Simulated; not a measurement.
**GaH4+ (triplet): trial inputs and their diagnosis at distance Ga1–H4 = 1.794 Å**

2 inputs are run for GaH4+ (triplet) as typed; the log has to tell whether the result can be used and what must change.

The runs use an electronic-structure code, Gaussian basis; the settings change from run to run.

29 further runs of the same task are left out: 10 for a known fault of the program, 12 that didn't finish, 7 set aside as unsound or not needed. Runs told in other sessions of the task aren't counted.

**1. The system**

The geometry derives from a PBE0/def2-TZVP stationary point (not a proven minimum). One bond is set to the value named and the two fragments are kept rigid. No spin-orbit coupling is included. The filled d shell of Ga may be among the frozen orbitals whatever the setting's name suggests.

5 atoms, charge 1, spin multiplicity 3.

Atoms are counted from 1 here; the program's logs count them from 0.

Bond lengths: Ga1–H2 1.643 Å, Ga1–H3 1.643 Å, Ga1–H4 1.794 Å, Ga1–H5 1.643 Å. Angles: H2–Ga1–H3 69.0°, H2–Ga1–H4 132.8°, H2–Ga1–H5 132.8°, H3–Ga1–H4 132.8°, H3–Ga1–H5 132.8°, H4–Ga1–H5 69.0°.

**2. Attempt 1**

Input file in.yaml:

```yaml
crystal:
  periodic: [false, false, false]
  atoms:
    - {symbol: Ga, position_ang: [0.000821, -0.000819, 0.001705]}
    - {symbol: H, position_ang: [0.653325, 0.663286, 1.355574]}
    - {symbol: H, position_ang: [-0.661694, -0.654913, 1.355586]}
    - {symbol: H, position_ang: [-0.713337, 0.711603, -1.481828]}
    - {symbol: H, position_ang: [0.664917, -0.663325, -1.347302]}
basis:
  gaussian: {orbitals: def2-SVP}
total_charge: 1
magnetization: {spin_polarized: false, initial_magnetization: 2}
correlation: {method: sc_nevpt2, electrons: outside_noble_gas, active_space: {window: {electrons: 4, orbitals: 4}, states: [{multiplicity: 3, weights: [1, 1, 1, 1, 1, 1, 1, 1, 1, 1, 1, 1, 1, 1, 1, 1, 1, 1, 1, 1, 1, 1, 1, 1, 1, 1, 1, 1, 1, 1]}]}}
```

Launch:

```bash
$ dft run in.yaml --threads 1 --pin off --events-out ev --progress --plain --max-ram 2393MiB
```

Log:

```text
Functional definition: HF
  name "HF"
  cite "Fock, Z. Phys. 61, 126 (1930) doi:10.1007/BF01340294"
  parent pbe
  exchange = exact_x
  correlation = 0
921 factors; integrals over basis functions are off by at most 1.8e-7 eV
mean field evaluation 1: about -52376.7723 eV, gradient 7.5e0 eV
mean field evaluation 2: about -52376.7859 eV, gradient 7.5e0 eV
mean field evaluation 4: about -52377.2577 eV, gradient 8.5e-1 eV
mean field evaluation 8: about -52377.2867 eV, gradient 2.0e-1 eV
mean field evaluation 16: about -52375.2587 eV, gradient 9.9e0 eV
mean field -52377.28878993 eV, -1924.8298604286 hartree, gradient 2.2e-6 eV, S^2 2.000000; 2 other end points of the search recorded, 0 dependent functions left out
reference -52377.28878993 eV, -1924.8298604286 hartree; 18, 16 occupied and 34, 36 virtual orbitals, 921 factors
Error: 30 states are sought, and the space of determinants holds 15 states of this symmetry and spin
```

Wall time 0.57 s (1 thread of INTEL XEON PLATINUM 8581C at 2.30GHz, shared host).

Diagnosis: The run stopped with an error. The list of states asked for (weights, spin or count) can't be met. Fix: mend what the message names.

**3. Attempt 2**

Input file in.yaml:

```yaml
crystal:
  periodic: [false, false, false]
  atoms:
    - {symbol: Ga, position_ang: [0.000821, -0.000819, 0.001705]}
    - {symbol: H, position_ang: [0.653325, 0.663286, 1.355574]}
    - {symbol: H, position_ang: [-0.661694, -0.654913, 1.355586]}
    - {symbol: H, position_ang: [-0.713337, 0.711603, -1.481828]}
    - {symbol: H, position_ang: [0.664917, -0.663325, -1.347302]}
basis:
  gaussian: {orbitals: cc-pVDZ}
total_charge: 1
magnetization: {spin_polarized: false, initial_magnetization: 2}
correlation: {method: sc_nevpt2, electrons: valence}
output: {forces: true}
```

The command is unchanged.

Log:

```text
Error: this correlation method needs an active space: name one as the reference
```

Run time: 0.03 s. Hardware: 1 thread of INTEL XEON PLATINUM 8581C at 2.30GHz, shared host.

What is wrong: The run was refused. This method needs an active space and has none. To mend it, add an active_space block.

**4. How the runs ended**

| attempt | level | ended | cause | time |
| --- | --- | --- | --- | --- |
| 1 | NEVPT2(4,4)/def2-SVP | stopped by an error | the list of states asked for (weights, spin or count) can't be met | 0.57 s |
| 2 | 'sc_nevpt2'/cc-pVDZ | refused | this method needs an active space and has none | 0.03 s |

1 stopped by an error, 1 refused.

Hardware for the timed run behind this: one thread of Intel Xeon Platinum 8581C. The machine was shared, and the program was a development build.
